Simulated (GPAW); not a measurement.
Set up this calculation in GPAW 26.7.0, as an ASE script.

| Item | Value |
| --- | --- |
| Task | relaxation of cell and atoms |
| Functional | PBEsol |
| Dispersion | D3(BJ) |
| Potentials or basis | PAW data sets generated in the run's folder for this functional |
| Cutoff | 600 eV |
| Basis | pw |
| k mesh | 8 × 8 × 8 |
| Occupations | fermi-dirac, width 0.05 eV |
| Spin | no spin polarisation |
| Maxiter | 150 |
| Optimizer | BFGS |
| Fmax | 0.02 eV/Å |
| Max steps | 60 |
| Convergence | density=1e-05 forces=0.0001 |

GaGe:

```xyz
2
Lattice="0.0000 2.8978 2.8978 2.8978 0.0000 2.8978 2.8978 2.8978 0.0000" Properties=species:S:1:pos:R:3 pbc="T T T"
Ge    0.0000    0.0000    0.0000
Ga    1.4489    1.4489    1.4489
```

The cell comes from a database or a generator and needn't be the stable form of this composition.

The input as run:

run.py

```python
from ase import Atoms
from ase.calculators.mixing import SumCalculator
from ase.filters import FrechetCellFilter
from ase.io import write
from ase.optimize import BFGS
from dftd3.ase import DFTD3
from gpaw import GPAW, PW, setup_paths

setup_paths.insert(0, '.')

atoms = Atoms(['Ge', 'Ga'],
              cell=[[0.0, 2.897844, 2.897844],
                    [2.897844, 0.0, 2.897844],
                    [2.897844, 2.897844, 0.0]],
              scaled_positions=[[0.0, 0.0, 0.0],
                                [0.25, 0.25, 0.25]],
              pbc=True)

calc = GPAW(mode=PW(600),
            xc='PBEsol',
            kpts={'size': (8, 8, 8), 'gamma': True},
            occupations={'name': 'fermi-dirac', 'width': 0.05},
            nbands=11,
            convergence={'density': 1e-05, 'forces': 0.0001},
            maxiter=150,
            txt='gpaw.txt')
atoms.calc = SumCalculator([calc, DFTD3(method='pbesol', damping='d3bj')])
opt = BFGS(FrechetCellFilter(atoms), trajectory='relax.traj', logfile='-')
done = opt.run(fmax=0.02, steps=60)
calc.write('gs.gpw')
write('result.traj', atoms)
print('Converged:', done)
print('Cell:', atoms.cell.cellpar().round(4))
print('Volume:', round(atoms.get_volume(), 4))
print(atoms.get_scaled_positions().round(5))
```

Potentials or basis: PAW data sets generated in the run's folder for this functional, pw.

The run is started by

```console
$ gpaw-setup -f PBEsol Ga Ge
$ OMP_NUM_THREADS=1 python run.py
```

Results of the run:

```yaml
Relaxed_volume: 22.86 Å³/atom
Relaxed_cell: a = 4.014 Å, b = 4.014 Å, c = 4.014 Å, α = 60.00°, β = 60.00°, γ = 60.00°
Space_group_after_relaxing_to_0.05_Å: F-43m (No. 216)
Energy_gained_by_relaxing: 16.0 meV/atom
Ionic_steps: 4
Pressure_after_relaxing: 0.0 GPa
Band_gap_on_the_k_mesh: none (metal or under the smearing width)
Dispersion_energy_per_atom: -0.258 eV
```

Caveat: the real-space grid changes only in steps as the cell moves; pairwise dispersion overbinds metals, which lowers pressure and volume.

Run time: 31 s on 1 thread of Arm Neoverse V2, with other jobs on the host, peak memory 0.19 GiB.
